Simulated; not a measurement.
**B2FH4NSi: single points with varied inputs**

Aim: run B2FH4NSi under a spread of inputs, and see what each costs and gives.

Computed with an electronic-structure code, Gaussian basis. Level: the settings change from run to run.

**1. The relaxed structure**

The geometry comes from an earlier relaxation with PBE0-D4 in a triple-zeta def2 set; it is a stationary point, not always the lowest conformer.

SMILES `NB1[SiH2]B1F`, 9 atoms, charge 0, spin multiplicity 1.

Atoms are counted from 1 here; the program's logs count them from 0.

Bond lengths: N1–B2 1.368 Å, N1–H6 1.009 Å, N1–H7 1.007 Å, B2–Si3 2.215 Å, B2–B4 1.591 Å, Si3–B4 1.935 Å, Si3–H8 1.491 Å, Si3–H9 1.486 Å, B4–F5 1.333 Å. Angles: B2–N1–H6 122.2°, B2–N1–H7 123.9°, H6–N1–H7 113.9°, N1–B2–Si3 126.3°, N1–B2–B4 164.6°, Si3–B2–B4 58.4°, B2–Si3–B4 44.4°, B2–Si3–H8 144.3°, B2–Si3–H9 88.9°, B4–Si3–H8 130.6°, B4–Si3–H9 118.1°, H8–Si3–H9 111.0°, B2–B4–Si3 77.2°, B2–B4–F5 135.9°, Si3–B4–F5 130.9°.

**2. PBE0-DH/aug-cc-pVTZ**

Set apart from the defaults: charge +1, multiplicity 2, density fitting with def2-universal-jkfit, the search for lower states set to full.

in.yaml

```yaml
crystal:
  periodic: [false, false, false]
  atoms:
    - {symbol: N, position_ang: [-0.198027, 1.763665, -0.010639]}
    - {symbol: B, position_ang: [-0.036420, 0.502715, -0.516621]}
    - {symbol: Si, position_ang: [0.023533, -1.380189, 0.648191]}
    - {symbol: B, position_ang: [0.557798, -0.838880, -1.130772]}
    - {symbol: F, position_ang: [0.473524, -1.476007, -2.299107]}
    - {symbol: H, position_ang: [0.380762, 2.537569, -0.299379]}
    - {symbol: H, position_ang: [-0.888349, 2.006520, 0.680513]}
    - {symbol: H, position_ang: [-0.783057, -2.547448, 1.106563]}
    - {symbol: H, position_ang: [0.558637, -0.614146, 1.804154]}
basis:
  gaussian: {orbitals: aug-cc-pVTZ, fitting: {mean_field: def2-universal-jkfit}}
total_charge: 1
magnetization: {spin_polarized: true, initial_magnetization: 1}
hamiltonian: {xc: {name: PBE0-DH}}
scf: {lower_state_search: full}
```

Started as:

```sh
$ dft run in.yaml --threads 2 --pin off --events-out ev --progress --plain --max-ram 4352MiB
```

Log:

```text
Functional definition: PBE0-DH
  name "PBE0-DH"
  cite "Brémond & Adamo, J. Chem. Phys. 135, 024106 (2011) doi:10.1063/1.3604569"
  cite "Perdew, Burke & Ernzerhof, Phys. Rev. Lett. 77, 3865 (1996) doi:10.1103/PhysRevLett.77.3865"
  parameter a = 1/2
  parameter c = 1/8
  exchange = (1 - a)*pbe_x + a*exact_x
  correlation = (1 - c)*pbe_c + c*(mp2_os + mp2_ss)
504 factors; integrals over basis functions are off by at most 1.1e0 eV
mean field evaluation 1: about -13472.4074 eV, gradient 5.4e1 eV
mean field evaluation 2: about -13472.4078 eV, gradient 5.4e1 eV
mean field evaluation 4: about -13482.9416 eV, gradient 7.3e0 eV
mean field evaluation 8: about -13483.1903 eV, gradient 1.6e-1 eV
mean field evaluation 16: about -13483.1922 eV, gradient 4.0e-3 eV
mean field evaluation 32: about -13483.1844 eV, gradient 6.8e-1 eV
mean field evaluation 64: about -13483.1922 eV, gradient 7.3e-5 eV
mean field evaluation 96: about -13388.0968 eV, gradient 1.3e2 eV
mean field evaluation 128: about -13482.1291 eV, gradient 1.1e1 eV
mean field evaluation 160: about -13483.1710 eV, gradient 1.0e0 eV
mean field evaluation 192: about -13483.1876 eV, gradient 2.4e-1 eV
mean field -13483.19215435 eV, -495.4981724366 hartree, gradient 2.2e-6 eV, S^2 0.760675; 8 other end points of the search recorded, 0 dependent functions left out
9 core orbitals not correlated: weight in the atoms' cores, before any rotation towards them, 1.000 or more for the frozen orbitals, at most 0.000 for the correlated occupied ones
reference -13483.19217974 eV, -495.4981733694 hartree; 13, 12 occupied and 304, 305 virtual orbitals, 504 factors
second order -24.98657239 eV of doubles, -0.00000000 eV of singles
Total energy: -13486.31550128 eV, -495.6129533192 hartree
```

Wall time 59 s (2 threads of AMD EPYC 7R43, shared host); peak memory 0.81 GiB.

⟨S²⟩ 0.761.

**3. r2SCAN0/def2-mTZVP**

Set apart from the defaults: coordinates scaled by 0.96, D3(BJ) dispersion, relativity set to none.

in.yaml

```yaml
crystal:
  periodic: [false, false, false]
  atoms:
    - {symbol: N, position_ang: [-0.190106, 1.693119, -0.010214]}
    - {symbol: B, position_ang: [-0.034963, 0.482606, -0.495957]}
    - {symbol: Si, position_ang: [0.022592, -1.324981, 0.622263]}
    - {symbol: B, position_ang: [0.535486, -0.805325, -1.085541]}
    - {symbol: F, position_ang: [0.454583, -1.416966, -2.207143]}
    - {symbol: H, position_ang: [0.365531, 2.436067, -0.287404]}
    - {symbol: H, position_ang: [-0.852815, 1.926259, 0.653292]}
    - {symbol: H, position_ang: [-0.751734, -2.445550, 1.062300]}
    - {symbol: H, position_ang: [0.536291, -0.589580, 1.731987]}
basis:
  gaussian: {orbitals: def2-mTZVP}
hamiltonian: {xc: {name: r2SCAN0}, dispersion: d3bj, pseudopotentials: {relativity: none}}
output: {forces: true}
```

Launched as before.

Log, shortened:

```text
Warning: the engine holds no damping parameters fitted to this dispersion correction and functional, so the run takes those fitted to r2scan0 beside the three-body term, which d3bj leaves out (hamiltonian.dispersion, under Limitations)
Functional definition: r2SCAN0
  name "r2SCAN0"
  cite "Bursch, Neugebauer, Ehlert & Grimme, J. Chem. Phys. 156, 134105 (2022) doi:10.1063/5.0086040"
  cite "Furness, Kaplan, Ning, Perdew & Sun, J. Phys. Chem. Lett. 11, 8208 (2020) doi:10.1021/acs.jpclett.0c02405"
  cite "Furness, Kaplan, Ning, Perdew & Sun, J. Phys. Chem. Lett. 11, 9248 (2020) doi:10.1021/acs.jpclett.0c03077"
  parent r2scan
[...]
978 factors; integrals over basis functions are off by at most 9.8e-4 eV
[...]
mean field -13499.28763739 eV, -496.0896705281 hartree, gradient 2.7e-5 eV, S^2 0.000000; 0 other end points of the search recorded, 0 dependent functions left out
[...]
reference -13499.28764776 eV, -496.0896709093 hartree; 22, 22 occupied and 88, 88 virtual orbitals, 978 factors
Total energy: -13499.34497845 eV, -496.0917777734 hartree
Atom 0 at    -0.190106     1.693119    -0.010214 Å, force    -0.169773     0.671548     0.282700 eV/Å
Atom 1 at    -0.034963     0.482606    -0.495957 Å, force    -0.156151    -1.008280    -0.717234 eV/Å
Atom 2 at     0.022592    -1.324981     0.622263 Å, force    -0.103174    -0.519681     0.403247 eV/Å
Atom 3 at     0.535486    -0.805325    -1.085541 Å, force     1.078647     0.356097     0.451651 eV/Å
Atom 4 at     0.454583    -1.416966    -2.207143 Å, force    -0.135061    -1.385723    -2.533145 eV/Å
Atom 5 at     0.365531     2.436067    -0.287404 Å, force     1.145387     1.606956    -0.567192 eV/Å
Atom 6 at    -0.852815     1.926259     0.653292 Å, force    -1.401646     0.593673     1.428439 eV/Å
Atom 7 at    -0.751734    -2.445550     1.062300 Å, force    -0.640778    -0.900169     0.339495 eV/Å
Atom 8 at     0.536291    -0.589580     1.731987 Å, force     0.382548     0.585578     0.912039 eV/Å
Dipole moment:    -0.176200     0.645869     0.376553 e Å
```

Wall time 3.2 s (2 threads of AMD EPYC 7R43, shared host).

Largest force 2.891 eV/Å, dipole 3.69 D.

**4. HSE06/cc-pVTZ-DK**

Set apart from the defaults: multiplicity 3, a point charge of 2.00 e beside it, D3(BJ) dispersion.

in.yaml

```yaml
crystal:
  periodic: [false, false, false]
  atoms:
    - {symbol: N, position_ang: [-0.198027, 1.763665, -0.010639]}
    - {symbol: B, position_ang: [-0.036420, 0.502715, -0.516621]}
    - {symbol: Si, position_ang: [0.023533, -1.380189, 0.648191]}
    - {symbol: B, position_ang: [0.557798, -0.838880, -1.130772]}
    - {symbol: F, position_ang: [0.473524, -1.476007, -2.299107]}
    - {symbol: H, position_ang: [0.380762, 2.537569, -0.299379]}
    - {symbol: H, position_ang: [-0.888349, 2.006520, 0.680513]}
    - {symbol: H, position_ang: [-0.783057, -2.547448, 1.106563]}
    - {symbol: H, position_ang: [0.558637, -0.614146, 1.804154]}
basis:
  gaussian: {orbitals: cc-pVTZ-DK, point_charges: [{charge: 2.00, position_ang: [3.831, -0.969, -0.804]}]}
magnetization: {spin_polarized: true, initial_magnetization: 2}
hamiltonian: {xc: {name: HSE06}, dispersion: d3bj}
output: {forces: true}
```

Same command.

Log:

```text
Functional definition: HSE06
  name "HSE06"
  cite "Heyd, Scuseria & Ernzerhof, J. Chem. Phys. 118, 8207 (2003) doi:10.1063/1.1564060"
  cite "Krukau, Vydrov, Izmaylov & Scuseria, J. Chem. Phys. 125, 224106 (2006) doi:10.1063/1.2404663"
  cite "Heyd & Scuseria, J. Chem. Phys. 120, 7274 (2004) doi:10.1063/1.1668634"
  cite "Ernzerhof & Perdew, J. Chem. Phys. 109, 3313 (1998) doi:10.1063/1.476928"
  cite "Perdew, Burke & Ernzerhof, Phys. Rev. Lett. 77, 3865 (1996) doi:10.1103/PhysRevLett.77.3865"
  parent pbe
  parameter a = 0.25
  parameter omega = 0.11/bohr
  # The whole range is PBE's own exchange, as in plane waves. The composition of these papers is wPBEh.
  exchange = pbe_x - a*pbe_x_sr(omega) + a*exact_x_sr(omega)
  correlation = pbe_c
1275 factors; their error is unknown
105 factors; integrals over basis functions are off by at most 3.8e-7 eV
mean field evaluation 1: about -13505.8313 eV, gradient 4.3e1 eV
mean field evaluation 2: about -13491.2637 eV, gradient 6.5e1 eV
mean field evaluation 4: about -13514.5927 eV, gradient 5.6e0 eV
mean field evaluation 8: about -13514.8151 eV, gradient 2.4e-1 eV
mean field evaluation 16: about -13514.8460 eV, gradient 1.4e-2 eV
mean field evaluation 32: about -13513.9518 eV, gradient 6.6e0 eV
mean field -13514.84604231 eV, -496.6614313632 hartree, gradient 1.7e-5 eV, S^2 2.010544; 3 other end points of the search recorded, 0 dependent functions left out
the calculation of the forces begins
reference -13514.84608827 eV, -496.6614330521 hartree; 23, 21 occupied and 187, 189 virtual orbitals, 1275 factors
Total energy: -13514.96744589 eV, -496.6658928626 hartree
Relativity: scalar
Atom 0 at    -0.198027     1.763665    -0.010639 Å, force     0.358535    -1.273400    -0.502139 eV/Å
Atom 1 at    -0.036420     0.502715    -0.516621 Å, force    -1.829635     2.529649    -0.035013 eV/Å
Atom 2 at     0.023533    -1.380189     0.648191 Å, force    -0.261685    -1.287654     1.460745 eV/Å
Atom 3 at     0.557798    -0.838880    -1.130772 Å, force     6.264289    -1.095168    -0.219206 eV/Å
Atom 4 at     0.473524    -1.476007    -2.299107 Å, force    -0.164037     0.530226     0.317663 eV/Å
Atom 5 at     0.380762     2.537569    -0.299379 Å, force    -0.130782     0.221842    -0.238622 eV/Å
Atom 6 at    -0.888349     2.006520     0.680513 Å, force    -0.052507     0.044094     0.288587 eV/Å
Atom 7 at    -0.783057    -2.547448     1.106563 Å, force    -0.430568     0.378110    -0.281137 eV/Å
Atom 8 at     0.558637    -0.614146     1.804154 Å, force     0.241085    -0.032659    -0.071143 eV/Å
Dipole moment:    -1.747953     1.061476     1.037990 e Å
```

Wall time 14 s (2 threads of AMD EPYC 7R43, shared host); peak memory 0.67 GiB.

Largest force 6.363 eV/Å, dipole 11.02 D, ⟨S²⟩ 2.011.

**5. rPW86-PBE/aug-pcseg-2**

This run has atoms shaken by 0.08 Å.

in.yaml

```yaml
crystal:
  periodic: [false, false, false]
  atoms:
    - {symbol: N, position_ang: [-0.116085, 1.771747, -0.041553]}
    - {symbol: B, position_ang: [-0.270963, 0.318871, -0.391407]}
    - {symbol: Si, position_ang: [0.016571, -1.333463, 0.780652]}
    - {symbol: B, position_ang: [0.405581, -0.810039, -1.033688]}
    - {symbol: F, position_ang: [0.412494, -1.392073, -2.442729]}
    - {symbol: H, position_ang: [0.235145, 2.518219, -0.379148]}
    - {symbol: H, position_ang: [-0.901384, 2.009290, 0.651700]}
    - {symbol: H, position_ang: [-0.740735, -2.636057, 1.152635]}
    - {symbol: H, position_ang: [0.579414, -0.675407, 1.821521]}
basis:
  gaussian: {orbitals: aug-pcseg-2}
hamiltonian: {xc: {name: rPW86-PBE}}
output: {forces: true}
```

Same command.

Log, shortened:

```text
Functional definition: rPW86-PBE
  name "rPW86-PBE"
  cite "Murray, Lee & Langreth, J. Chem. Theory Comput. 5, 2754 (2009) doi:10.1021/ct900365q"
  cite "Perdew, Burke & Ernzerhof, Phys. Rev. Lett. 77, 3865 (1996) doi:10.1103/PhysRevLett.77.3865"
  parent pbe
[...]
1349 factors; their error is unknown
[...]
mean field -13522.42392088 eV, -496.9399132640 hartree, gradient 3.4e-5 eV, S^2 0.000000; 0 other end points of the search recorded, 0 dependent functions left out
[...]
reference -13522.42408800 eV, -496.9399194059 hartree; 22, 22 occupied and 304, 304 virtual orbitals, 1349 factors
Total energy: -13522.42408800 eV, -496.9399194059 hartree
Atom 0 at    -0.116085     1.771747    -0.041553 Å, force    -6.756047    -9.363733     4.964802 eV/Å
Atom 1 at    -0.270963     0.318871    -0.391407 Å, force    -0.014323     6.959126     0.905661 eV/Å
Atom 2 at     0.016571    -1.333463     0.780652 Å, force    -1.821123    -2.962760    -1.610178 eV/Å
Atom 3 at     0.405581    -0.810039    -1.033688 Å, force     1.631638    -3.700073    -5.688095 eV/Å
Atom 4 at     0.412494    -1.392073    -2.442729 Å, force    -0.059176     0.906682     3.619538 eV/Å
Atom 5 at     0.235145     2.518219    -0.379148 Å, force     3.586738     5.995581    -3.573405 eV/Å
Atom 6 at    -0.901384     2.009290     0.651700 Å, force     1.699588     0.048867    -1.069164 eV/Å
Atom 7 at    -0.740735    -2.636057     1.152635 Å, force     0.433704     0.739693    -0.041856 eV/Å
Atom 8 at     0.579414    -0.675407     1.821521 Å, force     1.299000     1.376617     2.492698 eV/Å
Dipole moment:    -0.157952     0.500779     0.592855 e Å
```

Run time: 15 s. Hardware: 2 threads of AMD EPYC 7R43, shared host; peak memory 0.55 GiB.

Largest force 12.569 eV/Å, dipole 3.80 D.

**6. LC-wPBE/def2-SVP**

Set apart from the defaults: atoms shaken by 0.08 Å, the search for lower states set to off.

in.yaml

```yaml
crystal:
  periodic: [false, false, false]
  atoms:
    - {symbol: N, position_ang: [0.008071, 1.800606, -0.004378]}
    - {symbol: B, position_ang: [0.080543, 0.453305, -0.465469]}
    - {symbol: Si, position_ang: [0.197658, -1.272748, 0.499111]}
    - {symbol: B, position_ang: [0.580983, -0.878289, -1.093544]}
    - {symbol: F, position_ang: [0.433339, -1.597031, -2.316173]}
    - {symbol: H, position_ang: [0.296949, 2.644077, -0.175270]}
    - {symbol: H, position_ang: [-0.839859, 1.957027, 0.529104]}
    - {symbol: H, position_ang: [-0.764826, -2.512059, 1.116886]}
    - {symbol: H, position_ang: [0.549069, -0.712014, 1.782097]}
basis:
  gaussian: {orbitals: def2-SVP}
hamiltonian: {xc: {name: LC-wPBE}}
scf: {lower_state_search: off}
output: {forces: true}
```

Same command.

Log, shortened:

```text
Functional definition: LC-wPBE
  name "LC-wPBE"
  cite "Vydrov & Scuseria, J. Chem. Phys. 125, 234109 (2006) doi:10.1063/1.2409292"
  cite "Heyd & Scuseria, J. Chem. Phys. 120, 7274 (2004) doi:10.1063/1.1668634"
  cite "Ernzerhof & Perdew, J. Chem. Phys. 109, 3313 (1998) doi:10.1063/1.476928"
  cite "Perdew, Burke & Ernzerhof, Phys. Rev. Lett. 77, 3865 (1996) doi:10.1103/PhysRevLett.77.3865"
  parent pbe
[...]
1056 factors; their error is unknown
346 factors; integrals over basis functions are off by at most 1.7e-5 eV
[...]
mean field -13486.97996629 eV, -495.6373719579 hartree, gradient 3.8e-6 eV, S^2 0.000000; 0 other end points of the search recorded, 0 dependent functions left out
[...]
reference -13486.97996630 eV, -495.6373719581 hartree; 22, 22 occupied and 72, 72 virtual orbitals, 1056 factors
Total energy: -13486.97996630 eV, -495.6373719581 hartree
Atom 0 at     0.008071     1.800606    -0.004378 Å, force    -4.035035    -8.099598     1.542317 eV/Å
Atom 1 at     0.080543     0.453305    -0.465469 Å, force     0.546164     4.492991    -0.681039 eV/Å
Atom 2 at     0.197658    -1.272748     0.499111 Å, force    -3.534787    -5.448437     7.381476 eV/Å
Atom 3 at     0.580983    -0.878289    -1.093544 Å, force     1.786258    -0.396550    -7.975606 eV/Å
Atom 4 at     0.433339    -1.597031    -2.316173 Å, force     0.099623     1.444052     2.081695 eV/Å
Atom 5 at     0.296949     2.644077    -0.175270 Å, force     3.397219     5.894079    -2.219738 eV/Å
Atom 6 at    -0.839859     1.957027     0.529104 Å, force    -0.153327    -0.221889     0.512066 eV/Å
Atom 7 at    -0.764826    -2.512059     1.116886 Å, force     1.222297     1.481876    -1.108771 eV/Å
Atom 8 at     0.549069    -0.712014     1.782097 Å, force     0.671588     0.853475     0.467600 eV/Å
Dipole moment:    -0.170770     0.754201     0.455277 e Å
Checks for a lower state left out: stability, starts, cluster_reference, orbital_swaps, neighbouring_geometries, increment
```

Wall time 1.1 s (2 threads of AMD EPYC 7R43, shared host).

Largest force 9.832 eV/Å, dipole 4.31 D.

**7. wB97/cc-pVTZ-DK**

Set apart from the defaults: density fitting with cc-pVTZ-jkfit, the search for lower states set to off.

in.yaml

```yaml
crystal:
  periodic: [false, false, false]
  atoms:
    - {symbol: N, position_ang: [-0.198027, 1.763665, -0.010639]}
    - {symbol: B, position_ang: [-0.036420, 0.502715, -0.516621]}
    - {symbol: Si, position_ang: [0.023533, -1.380189, 0.648191]}
    - {symbol: B, position_ang: [0.557798, -0.838880, -1.130772]}
    - {symbol: F, position_ang: [0.473524, -1.476007, -2.299107]}
    - {symbol: H, position_ang: [0.380762, 2.537569, -0.299379]}
    - {symbol: H, position_ang: [-0.888349, 2.006520, 0.680513]}
    - {symbol: H, position_ang: [-0.783057, -2.547448, 1.106563]}
    - {symbol: H, position_ang: [0.558637, -0.614146, 1.804154]}
basis:
  gaussian: {orbitals: cc-pVTZ-DK, fitting: {mean_field: cc-pVTZ-jkfit}}
hamiltonian: {xc: {name: wB97}}
scf: {lower_state_search: off}
```

Same command.

Log, shortened:

```text
Functional definition: wB97
  name "wB97"
  cite "Chai & Head-Gordon, J. Chem. Phys. 128, 084106 (2008) doi:10.1063/1.2834918"
  cite "Becke, J. Chem. Phys. 107, 8554 (1997) doi:10.1063/1.475007"
[...]
  # The coefficients of nought are those of the uniform gas.
[...]
      + integral(e_c_pw_opposite_spin*poly(b97_u_opposite, 1, cos1, cos2, cos3, cos4))
[...]
557 factors; integrals over basis functions are off by at most 8.3e-1 eV
557 factors; integrals over basis functions are off by at most 9.5e-6 eV
[...]
mean field -13523.23625403 eV, -496.9697659568 hartree, gradient 9.4e-6 eV, S^2 0.000000; 0 other end points of the search recorded, 0 dependent functions left out
reference -13523.23624285 eV, -496.9697655460 hartree; 22, 22 occupied and 188, 188 virtual orbitals, 557 factors
Total energy: -13523.23624285 eV, -496.9697655460 hartree
Relativity: scalar
Checks for a lower state left out: stability, starts, cluster_reference, orbital_swaps, neighbouring_geometries, increment
```

It took 3.2 s on 2 threads of AMD EPYC 7R43, shared host; peak memory 0.39 GiB.

**8. wB97M-V/STO-3G**

This run has atoms shaken by 0.15 Å, finite nuclei, high accuracy.

in.yaml

```yaml
crystal:
  periodic: [false, false, false]
  atoms:
    - {symbol: N, position_ang: [-0.353781, 1.830712, -0.013431]}
    - {symbol: B, position_ang: [0.015298, 0.576476, -0.675034]}
    - {symbol: Si, position_ang: [0.034275, -1.465264, 0.541257]}
    - {symbol: B, position_ang: [0.783459, -0.651430, -1.008815]}
    - {symbol: F, position_ang: [0.546992, -1.640052, -2.502769]}
    - {symbol: H, position_ang: [0.337270, 2.790791, -0.171404]}
    - {symbol: H, position_ang: [-1.069573, 2.153179, 0.767226]}
    - {symbol: H, position_ang: [-0.770649, -2.699584, 1.169242]}
    - {symbol: H, position_ang: [0.655709, -0.647042, 1.880069]}
basis:
  gaussian: {orbitals: STO-3G, nuclear_model: gaussian}
hamiltonian: {xc: {name: wB97M-V}}
accuracy: high
```

Same command.

Log, shortened:

```text
Functional definition: wB97M-V
  name "wB97M-V"
  cite "Mardirossian & Head-Gordon, J. Chem. Phys. 144, 214110 (2016) doi:10.1063/1.4952647"
  cite "Becke, J. Chem. Phys. 107, 8554 (1997) doi:10.1063/1.475007"
  cite "Vydrov & Van Voorhis, J. Chem. Phys. 133, 244103 (2010) doi:10.1063/1.3521275"
  # Of w^i u^j: cxij and so on, Table III.
[...]
  gx(w, u) = 1 - cx + cx01*u + cx10*w
  gss(w, u) = css00 + css04*u^4 + css10*w + css20*w^2 + css43*w^4*u^3
  gos(w, u) = cos00 + cos10*w + (cos20 + cos21*u)*w^2 + (cos60 + cos61*u)*w^6
[...]
      + integral(e_c_pw_mod_opposite_spin*gos(b97_w_opposite, b97_u_opposite)) + vv10(b, c)
674 factors; integrals over basis functions are off by at most 2.4e-8 eV
245 factors; integrals over basis functions are off by at most 1.3e-9 eV
[...]
mean field -13329.30343831 eV, -489.8428664317 hartree, gradient 5.6e-8 eV, S^2 0.000000; 0 other end points of the search recorded, 0 dependent functions left out
reference -13329.30344147 eV, -489.8428665477 hartree; 22, 22 occupied and 11, 11 virtual orbitals, 674 factors
Total energy: -13329.30344147 eV, -489.8428665477 hartree
```

It took 15 s on 2 threads of AMD EPYC 7R43, shared host; peak memory 0.43 GiB.

(Part 1 of 2 ends here.)
